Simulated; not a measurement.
**ZrO2: response to strain**

ZrO2 is deformed so: equal xy, yz and zx engineering shear strains of -3 %. What stress and forces result, by LAPW, PAW and all-electron datasets made for the crystal?

Computed with an electronic-structure code (DFT PBE, scalar-relativistic, unless a step's input says otherwise).

### 1 Starting point

It takes space group P4_2/nmc (No. 137, tetragonal). The conventional cell has a = 3.596 Å, b = 3.596 Å, c = 5.177 Å, α = 90.00°, β = 90.00°, γ = 90.00°. Zr (site symmetry -4m2) has 8 O at 2.08 to 2.37 Å as nearest neighbours. O (site symmetry 2mm) is surrounded by 4 Zr at 2.08 to 2.37 Å.

As a file:

```cif
data_structure
_symmetry_space_group_name_H-M 'P4_2/nmc:1'
_symmetry_Int_Tables_number 137
_cell_length_a 3.5961
_cell_length_b 3.5961
_cell_length_c 5.1770
_cell_angle_alpha 90.000
_cell_angle_beta 90.000
_cell_angle_gamma 90.000
_cell_volume 66.95
loop_
_atom_site_label
_atom_site_type_symbol
_atom_site_symmetry_multiplicity
_atom_site_Wyckoff_symbol
_atom_site_fract_x
_atom_site_fract_y
_atom_site_fract_z
_atom_site_occupancy
Zr1 Zr 2 a 0.00000 0.00000 0.00000 1
O1 O 4 d 0.00000 0.50000 0.20300 1
```

The file gives the conventional cell by its symmetry; the runs use the cell typed in the input.

Atoms are numbered in the order of the input: Zr1, Zr2, O3, O4, O5, O6.

### 2 After the deformation

Space group P4_2/nmc before, C2/c after.

### 3 Full-potential LAPW

The input, input.yaml:

```yaml
crystal:
  lattice:
    - [3.5961, -0.0539415, -0.0539415]
    - [-0.0539415, 3.5961, -0.0539415]
    - [-0.077655, -0.077655, 5.177]
  atoms:
    - { symbol: Zr, position: [0.0, 0.0, 0.0] }
    - { symbol: Zr, position: [0.5, 0.5, 0.5] }
    - { symbol: O, position: [0.0, 0.5, 0.203] }
    - { symbol: O, position: [0.0, 0.5, 0.703] }
    - { symbol: O, position: [0.5, 0.0, 0.297] }
    - { symbol: O, position: [0.5, 0.0, 0.797] }
kpoints:
  mp_grid: { grid: [6, 6, 4] }
  band_path:
    path:
      - [0.0, 0.0, 0.0]
      - [-0.5, 0.5, 0.0]
      - [-0.5, 0.5, 0.5]
      - [0.0, 0.0, 0.5]
      - [0.0, 0.0, 0.0]
      - [-0.5, 0.0, 0.5]
      - [0.0, 0.0, 0.0]
      - [-0.5, 0.0, 0.0]
    npoints: 5
scf:
  occupations: { method: fermi_dirac, width: 0.01 }
hamiltonian:
  xc: pbe
  pseudopotentials: { kind: all_electron, lapw: { basis_error: 0.0005 } }
output:
  forces: true
  stress: true
  eigenvalues: true
```

Command:

```console
$ dft run input.yaml --threads 2 --pin off --max-ram 6144MiB --backend cpu --events-out ev --progress --plain --runs-dir out
```

### 4 PAW with frozen cores

input.yaml: that of step 3 with these lines changed.

```diff
@@ -14,13 +14,2 @@
   mp_grid: { grid: [6, 6, 4] }
-  band_path:
-    path:
-      - [0.0, 0.0, 0.0]
-      - [-0.5, 0.5, 0.0]
-      - [-0.5, 0.5, 0.5]
-      - [0.0, 0.0, 0.5]
-      - [0.0, 0.0, 0.0]
-      - [-0.5, 0.0, 0.5]
-      - [0.0, 0.0, 0.0]
-      - [-0.5, 0.0, 0.0]
-    npoints: 5
 scf:
@@ -29,3 +18,3 @@
   xc: pbe
-  pseudopotentials: { kind: all_electron, lapw: { basis_error: 0.0005 } }
+  pseudopotentials: { kind: paw }
 output:
@@ -34 +23,2 @@
   eigenvalues: true
+  efg: { contact_densities: true }
```

### 5 Datasets made for this crystal

input.yaml: that of step 4 with these lines changed.

```diff
@@ -18,3 +18,3 @@
   xc: pbe
-  pseudopotentials: { kind: paw }
+  pseudopotentials: { kind: all_electron, datasets: crystal }
 output:
```

(Steps that only read results are left out.)

Q: Predict the outcome of this session. Wanted: pressure; largest shear or deviatoric stress.

The runs gave:

| quantity | value |
| --- | --- |
| pressure | LAPW 5.78, PAW 5.81, crystal datasets 5.78 GPa |
| largest shear or deviatoric stress (LAPW) | 5.25 GPa |

In words: The largest part of the stress beyond the pressure is 5.25 GPa in size, in the xy component; the atoms are carried along and not relaxed. No run of the undeformed cell stands beside it, so the pressure holds what the given cell had before the change. PAW: stress within 0.04 GPa of LAPW, forces within 3 meV/Å. Crystal datasets: stress within 0.01 GPa of LAPW, forces within 1 meV/Å.

Timing: 3 timed runs behind this (inputs of 6 atoms) took 2.6 to 33 s of wall time each, on 2 threads of Intel Xeon Platinum 8488C (Sapphire Rapids). The hosts were shared, so the times are rough. The program was a development build.
